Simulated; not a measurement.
# WS₂: a line through a two-coordinate scan, part 2 of 2

How does the energy of WS2 (P-6m2, No. 187; 3 atoms in the cell) vary with lattice constant a (and b), at lattice constant c = 16.94 Å?

DFT PBE+D3(BJ), scalar-relativistic, plane waves, PAW. The steps go on from the part before.

## (6) Changing settings: mixing.algorithm broyden, mixing.beta 0.2, mixing.ndim 8

Contents of input.yaml:

```yaml
crystal:
  lattice:
    - [3.1598870966, 0.0, 0.0]
    - [-1.5799435483, 2.7365424987, 0.0]
    - [0.0, 0.0, 16.9398491549]
  atoms:
    - { symbol: W, position: [0.3333333333, 0.6666666667, 0.0] }
    - { symbol: S, position: [0.6666666667, 0.3333333333, 0.9069649217] }
    - { symbol: S, position: [0.6666666667, 0.3333333333, 0.0930350783] }
basis:
  ecutwfc: 420
kpoints:
  mp_grid: { grid: [12, 12, 2] }
hamiltonian:
  xc: pbe
  pseudopotentials: { kind: paw, paw: { folder: soft_1 } }
  dispersion: d3bj
scf:
  occupations: { method: gaussian, width: 0.05 }
  mixing: { algorithm: broyden, beta: 0.2, ndim: 8 }
output:
  forces: true
  eigenvalues: true
  stress: true
```

Command:

```sh
dft run input.yaml --threads 1 --pin off --max-ram 2048MiB --backend cpu --events-out ev --progress --plain --runs-dir out
```

Standard output:

```text
Warning: RAYON_NUM_THREADS=1 ignored (pool sized by the plan → 1); use --threads N
Engine: dft, aarch64-unknown-linux-gnu
Pseudopotentials: kind: paw
Pseudopotential: W, paw, valence charge 14, recommended cutoff 420 eV (normal), <dir>
Pseudopotential: S, paw, valence charge 6, recommended cutoff 420 eV (normal), <dir>
Functional definition: PBE
  parameter kappa = 0.804
  parameter beta = 0.06672455060314922
  exchange = pbe_x(kappa = kappa, mu = beta*pi^2/3)
  correlation = pbe_c(beta = beta)
Crystal: 3 atoms, lattice volume = 146.482 Å³
Basis set: ecut = 420 eV, 2841 PW (Γ), exchange–correlation on 48×48×240 points (8 copies of the dense FFT grid, shifted against one another)
Bands: 17, of which v1, the nominal top of the filled ones, is band 13 counted from 1 (12 counted from 0)
Symmetry: 12 space group operations
Space group: P-6m2 (ITA 187), of the structure as read, at distance tolerance 5.3e-5 Å
k-points: 38 of 288 (time reversal used)
Non-local potential: W, projectors of the file, l = 0: 3, l = 1: 2, l = 2: 2, l = 3: 1
Non-local potential: S, projectors of the file, l = 0: 2, l = 1: 2, l = 2: 1
PAW form: soft (Blöchl's): semilocal exchange-correlation on the pseudo side does not see the compensation charge
PAW one-centre angular grid: W, 590 points (default); XC on 64 Gauss nodes
PAW one-centre angular grid: S, 110 points (default); XC on 64 Gauss nodes
Initial density: superposition of atomic densities (neutral atoms: chi_scale 0, normalization atom)
Initial wavefunctions: pseudopotential atomic-orbital guess
Functional: x = pbe(κ = 0.804, μ = 0.2195149727645171), c = pbe(β = 0.06672455060314922)
SCF iter   1: F=—  HF=-12193.878927 eV  |F-HF|=—  |Δ(HF+E_count)|=         —  Δρ=2.86e-2  dr2=1.38e0  ethr=3.10e-3  ⟨swp⟩=10.8  Hψ=5235  notcnv=0
preconditioner: auto → none  [insulator: Δε(μ)=1.922 eV  Ē_g=9.088 eV  σ=0.050 eV  W_gap=1.00  n_scr=10 (ndim 8)  ℏωp=13.0 eV  f_vac=0.597  D(μ)=0.00/eV (n_scr^D=0)  ε∞_Penn≈3.1]
SCF iter   2: F=—  HF=-12193.594773 eV  |F-HF|=—  |Δ(HF+E_count)|=   2.84e-1  Δρ=1.91e-2  dr2=5.34e-1  ethr=3.10e-3  ⟨swp⟩=2.4  Hψ=1222  notcnv=0  κ⁻¹=1.0e0(r=1)
SCF iter   3: F=—  HF=-12193.467487 eV  |F-HF|=—  |Δ(HF+E_count)|=   1.27e-1  Δρ=9.53e-3  dr2=6.73e-2  ethr=2.05e-3  ⟨swp⟩=2.7  Hψ=1129  notcnv=0  κ⁻¹=1.3e-1(r=2)
SCF iter   4: F=—  HF=-12193.462695 eV  |F-HF|=—  |Δ(HF+E_count)|=   4.79e-3  Δρ=6.96e-3  dr2=3.35e-2  ethr=2.59e-4  ⟨swp⟩=2.5  Hψ=1069  notcnv=0  κ⁻¹=6.2e-3(r=3)
SCF iter   5: F=—  HF=-12193.458526 eV  |F-HF|=—  |Δ(HF+E_count)|=   4.17e-3  Δρ=7.88e-4  dr2=4.89e-4  ethr=1.29e-4  ⟨swp⟩=2.6  Hψ=1108  notcnv=0  κ⁻¹=6.1e-5(r=4)
SCF iter   6: F=—  HF=-12193.458486 eV  |F-HF|=—  |Δ(HF+E_count)|=   4.04e-5  Δρ=5.54e-4  dr2=2.09e-4  ethr=1.88e-6  ⟨swp⟩=2.1  Hψ=981  notcnv=0  κ⁻¹=4.4e-5(r=5)
SCF iter   7: F=—  HF=-12193.458487 eV  |F-HF|=—  |Δ(HF+E_count)|=   9.87e-7  Δρ=1.21e-4  dr2=2.23e-5  ethr=8.04e-7  ⟨swp⟩=2.6  Hψ=1162  notcnv=0  κ⁻¹=1.9e-6(r=6)
SCF iter   8: F=—  HF=-12193.458438 eV  |F-HF|=—  |Δ(HF+E_count)|=   4.81e-5  Δρ=7.12e-5  dr2=7.67e-6  ethr=8.59e-8  ⟨swp⟩=3.4  Hψ=1454  notcnv=0  κ⁻¹=5.1e-7(r=7)
SCF iter   9: F=—  HF=-12193.458437 eV  |F-HF|=—  |Δ(HF+E_count)|=   1.52e-6  Δρ=1.19e-5  dr2=1.75e-7  ethr=2.95e-8  ⟨swp⟩=2.3  Hψ=1031  notcnv=0  κ⁻¹=9.0e-9(r=8)
SCF iter  10: F=-12193.458437 eV  HF=-12193.458437 eV  |F-HF|=4.75e-8  |Δ(HF+E_count)|=   7.80e-9  Δρ=8.13e-6  dr2=9.75e-8  ethr=3.85e-10  ⟨swp⟩=7.6  Hψ=3342  notcnv=0
SCF 1 converged in 10 iterations: F = -12193.458437 eV  dr2 = 9.75e-8
SCF converged after 10 iterations
Stability not checked: this state was not tested for a lower state beside it, because the mixer in use, unlike msr1, does not test its closes by its own steps (another_mixer; see scf.mixing.algorithm and scf.lower_state_search)
Free energy (F): -12193.458437 eV
Harris-Foulkes:  -12193.458437 eV  (|F-HF|=4.75e-8)
Internal energy: -12193.458437 eV  (E = F + TS)
E sigma→0 (E₀):  -12193.458437 eV
Fermi energy:    1.351759 eV
--- Per-component energies (eV) ---
  E_band       = -464.066425
  E_kinetic    = 634.155669
  E_local      = -12448.541585  (includes V_loc(G=0)·N_el)
  E_nonlocal   = 43.788216
  E_hartree    = 5942.536689
  E_xc         = -445.875839
  E_vxc        = -397.315898  (∫ρ·V_xc dr)
  E_paw        = -9794.687071  (= ΣΔE_a)
  E_vpaw       = -181.245789  (= ΣTr[D̂ρ^β])
  E_aug_tail   = 0.000155  (compensation charges beyond the density's cutoff)
  E_ewald      = 3876.097594
  E_disp       = -0.932265  (pairwise vdW)
  E_smearing   = -0.000000  (= −TS)
  E_closure    = 0.000000  (closes the sum)
  Σ components = -12193.458437   (vs F -12193.458437, Δ=0.00e0)
--- Forces (eV/Å), atoms counted from 1 ---
  atom   1  W      0.00000000     0.00000000     0.00000000
  atom   2  S     -0.00000000    -0.00000000     0.00095580
  atom   3  S     -0.00000000    -0.00000000    -0.00095580
  max |Σ_I F_I| component: 6.01e-17 eV/Å
--- Stress (GPa, compression-positive) ---
       -0.015582       0.000000      -0.000000
        0.000000      -0.015582      -0.000000
       -0.000000      -0.000000      -0.016807
  P = ⅓ Tr σ = -0.0160 GPa (-0.160 kbar)
--- Band table (eV; the first three rows and the last of 38) ---
  k-point 0: bands = ["-73.5617", "-37.8272", "-37.6498", "-37.6498", "-14.4395", "-12.8029", "-6.0296", "-2.4233", "-2.4233", "-1.8010", "-1.1761", "-1.1761", "0.2612", "3.3312", "3.3312", "3.4630", "3.4630"]
  k-point 1: bands = ["-73.5617", "-37.8272", "-37.6498", "-37.6498", "-14.4395", "-12.8029", "-6.0296", "-2.4233", "-2.4233", "-1.8010", "-1.1761", "-1.1761", "0.2612", "3.3312", "3.3312", "3.4630", "3.4630"]
  k-point 2: bands = ["-73.5605", "-37.8227", "-37.6745", "-37.6556", "-14.3219", "-12.7591", "-5.8885", "-2.7276", "-2.3080", "-2.1714", "-1.3609", "-1.0143", "0.2120", "3.1662", "3.2289", "3.3590", "3.5475"]
  k-point 37: bands = ["-73.5408", "-37.9173", "-37.8825", "-37.7519", "-11.9192", "-11.8481", "-5.4312", "-5.0099", "-4.1347", "-3.5041", "-2.8957", "-2.0372", "0.3923", "2.3112", "3.6869", "4.4646", "6.0319"]
```

Wall time 15 s (1 thread of Arm Neoverse N1, shared host); peak memory 0.37 GiB.

```tsv
run	ending	energy change	pressure (GPa)	gap (eV)	force (eV/Å)	cycles	time
step 5	converged	0	0.0	1.92	0.00	-	30 s
variant	converged	0.0 meV/atom	0.0	1.92	0.00	10	15 s
```

With the changed mixing the energy agrees within 0.5 meV/atom.

## (7) The run at (3.27 Å, 16.94 Å)

Contents of input.yaml:

```yaml
crystal:
  lattice:
    - [3.2705, 0.0, 0.0]
    - [-1.63525, 2.8323360831, 0.0]
    - [0.0, 0.0, 16.9398491549]
  atoms:
    - { symbol: W, position: [0.3333333333, 0.6666666667, 0.0] }
    - { symbol: S, position: [0.6666666667, 0.3333333333, 0.9069649217] }
    - { symbol: S, position: [0.6666666667, 0.3333333333, 0.0930350783] }
basis:
  ecutwfc: 420
kpoints:
  mp_grid: { grid: [12, 12, 2] }
hamiltonian:
  xc: pbe
  pseudopotentials: { kind: paw, paw: { folder: soft_1 } }
  dispersion: d3bj
scf:
  occupations: { method: gaussian, width: 0.05 }
output:
  forces: true
  stress: true
  eigenvalues: true
relax:
  adjacent_minimum: "off"
  f_tol: 0.01
  max_steps: 30
```

Command:

```sh
dft run input.yaml --threads 1 --pin off --max-ram 2048MiB --backend cpu --events-out ev --progress --plain --runs-dir out
```

Standard output (excerpt; [...] marks lines left out):

```text
Warning: output.stress: scf.convergence.dr2_threshold = 1e-7 eV (the SCF's general default) is looser than the 3e-10 eV advised for a printed stress (1e-10 eV for each atom of the cell: 3). What an SCF threshold leaves in a stress goes as its square root, and in the free energy as the [...]
Warning: RAYON_NUM_THREADS=1 ignored (pool sized by the plan → 1); use --threads N
[...]
Pseudopotentials: kind: paw
Pseudopotential: W, paw, valence charge 14, recommended cutoff 420 eV (normal), <dir>
Pseudopotential: S, paw, valence charge 6, recommended cutoff 420 eV (normal), <dir>
Functional definition: PBE
[...]
Crystal: 3 atoms, lattice volume = 156.916 Å³
Basis set: ecut = 420 eV, 3153 PW (Γ), exchange–correlation on 48×48×240 points (8 copies of the dense FFT grid, shifted against one another)
Bands: 17, of which v1, the nominal top of the filled ones, is band 13 counted from 1 (12 counted from 0)
Symmetry: 12 space group operations
Space group: P-6m2 (ITA 187), of the structure as read, at distance tolerance 5.4e-5 Å
[...]
E sigma→0 (E₀):  -12193.345005 eV
Fermi energy:    0.764308 eV
[...]
--- Forces (eV/Å), atoms counted from 1 ---
  atom   1  W      0.00000000    -0.00000000     0.00000000
  atom   2  S     -0.00000000     0.00000000    -0.00010926
  atom   3  S     -0.00000000     0.00000000     0.00010926
[...]
--- Stress (GPa, compression-positive) ---
       -3.296368       0.000000       0.000000
        0.000000      -3.296368       0.000000
        0.000000       0.000000      -0.011614
  P = ⅓ Tr σ = -2.2014 GPa (-22.014 kbar)
--- Band table (eV; the first three rows and the last of 38) ---
  k-point 0: bands = ["-74.1663", "-38.3549", "-38.2873", "-38.2873", "-14.6125", "-12.9375", "-6.1282", "-3.1135", "-3.1135", "-1.9101", "-1.9101", "-1.8687", "0.1774", "2.6058", "2.6058", "2.8530", "2.8530"]
[...]
--- Relaxed structure (5 steps of the walk, 5 accepted, 0 SCFs on fresh bases) ---
  F+E_penalty+E_count = -12193.34500516 eV   max|allowed force component| = 1.093e-4 eV/Å
  atoms:
    - { symbol: W, position: [0.3333333333333333, 0.6666666666666666, 4.2668706298048286e-21] }
    - { symbol: S, position: [0.6666666666666665, 0.3333333333333333, 0.9091939138660526] }
    - { symbol: S, position: [0.6666666666666665, 0.3333333333333333, 0.09080608613394724] }
```

Wall time 72 s (1 thread of Arm Neoverse N1, shared host); peak memory 0.4 GiB.

Relaxation path:

```
step  E - E(step 1) (eV/cell)  largest force component (eV/Å)
   1                   0.0000                          0.6953
   2                  -0.0090                          0.6003
   3                  -0.0267                          0.0142
   4                  -0.0267                          0.0140
   5                  -0.0267                          0.0001
```

Step 1 is the start.

On the map this point reads 38 meV/atom.

## (8) Point (3.38 Å, 16.94 Å)

input.yaml: that of step 7 with these lines changed.

```diff
@@ -2,4 +2,4 @@
   lattice:
-    - [3.2705, 0.0, 0.0]
-    - [-1.63525, 2.8323360831, 0.0]
+    - [3.3811, 0.0, 0.0]
+    - [-1.69055, 2.9281184927, 0.0]
     - [0.0, 0.0, 16.9398491549]
```

Command:

```sh
dft run input.yaml --threads 1 --pin off --max-ram 2048MiB --backend cpu --events-out ev --progress --plain --runs-dir out
```

Standard output (excerpt; [...] marks lines left out):

```text
Warning: output.stress: scf.convergence.dr2_threshold = 1e-7 eV (the SCF's general default) is looser than the 3e-10 eV advised for a printed stress (1e-10 eV for each atom of the cell: 3). What an SCF threshold leaves in a stress goes as its square root, and in the free energy as the [...]
Warning: RAYON_NUM_THREADS=1 ignored (pool sized by the plan → 1); use --threads N
[...]
Pseudopotentials: kind: paw
Pseudopotential: W, paw, valence charge 14, recommended cutoff 420 eV (normal), <dir>
Pseudopotential: S, paw, valence charge 6, recommended cutoff 420 eV (normal), <dir>
Functional definition: PBE
[...]
Crystal: 3 atoms, lattice volume = 167.709 Å³
Basis set: ecut = 420 eV, 3273 PW (Γ), exchange–correlation on 48×48×240 points (8 copies of the dense FFT grid, shifted against one another)
Bands: 17, of which v1, the nominal top of the filled ones, is band 13 counted from 1 (12 counted from 0)
Symmetry: 12 space group operations
Space group: P-6m2 (ITA 187), of the structure as read, at distance tolerance 5.5e-5 Å
[...]
Free energy (F): -12193.035111 eV
[...]
E sigma→0 (E₀):  -12193.035111 eV
Fermi energy:    0.281753 eV
[...]
--- Forces (eV/Å), atoms counted from 1 ---
  atom   1  W      0.00000000     0.00000000     0.00000000
  atom   2  S     -0.00000000    -0.00000000     0.00055995
  atom   3  S     -0.00000000    -0.00000000    -0.00055995
[...]
--- Stress (GPa, compression-positive) ---
       -5.774036       0.000000       0.000000
        0.000000      -5.774036       0.000000
        0.000000       0.000000      -0.011899
  P = ⅓ Tr σ = -3.8533 GPa (-38.533 kbar)
--- Band table (eV; the first three rows and the last of 38) ---
  k-point 0: bands = ["-74.7207", "-38.8591", "-38.8591", "-38.8448", "-14.7761", "-13.0699", "-6.2063", "-3.7070", "-3.7070", "-2.5114", "-2.5114", "-1.9220", "0.0286", "1.9674", "1.9674", "2.3063", "2.3063"]
[...]
--- Relaxed structure (5 steps of the walk, 4 accepted, 0 SCFs on fresh bases) ---
  F+E_penalty+E_count = -12193.03511059 eV   max|allowed force component| = 5.599e-4 eV/Å
  atoms:
    - { symbol: W, position: [0.3333333333333333, 0.6666666666666666, 0.0] }
    - { symbol: S, position: [0.6666666666666666, 0.3333333333333333, 0.9111694578027993] }
    - { symbol: S, position: [0.6666666666666666, 0.3333333333333333, 0.08883054219720067] }
```

It took 77 s on 1 thread of Arm Neoverse N1, shared host; peak memory 0.41 GiB.

The steps of the relaxation:

```csv
step,energy from step 1 (eV/cell),largest force component (eV/Å)
1,0.0000,1.2213
2,0.0387,1.6289
3,-0.0897,0.0477
4,-0.0898,0.0005
5,-0.0898,0.0006
```

Step 1 is the start. Step 2 was tried and not accepted.

That is 141 meV/atom from the zero.

## (9) The line in numbers

This closing draws on all 2 parts.

```
lattice constant a (and b) (Å)  step  energy (meV/atom)  slope (meV/atom per Å)  pressure (GPa)  band gap on the k-mesh (eV)
                          2.94     3                187                   −1828             6.8                         1.52
                          3.05     4                 43                    −809             2.9                         1.77
                          3.16     5                  0                       3             0.0                         1.92
                          3.27     7                 38                     658            −2.2                         1.18
                          3.38     8                141                    1192            −3.9                         0.51
```

Energies count from the relaxed crystal. Slopes come from the forces (and the stress, where the cell changes), not from differences of energies.

```tsv
run	outcome
step 6, run with mixing.algorithm broyden, mixing.beta 0.2, mixing.ndim 8 (against step 5)	0.0 meV/atom
```

What this shows: Along the line the energy is lowest at 3.16 Å, 0 meV/atom from the zero. The highest point computed, at 2.94 Å, lies 187 meV/atom above the lowest. This is one cut through a surface in two coordinates; the map's lowest point lies off it. These runs have no spin-orbit coupling; with W it would split and shift bands.

These are semilocal Kohn-Sham gaps, which aren't the measured quantity. Such gaps usually fall short of the measured ones.
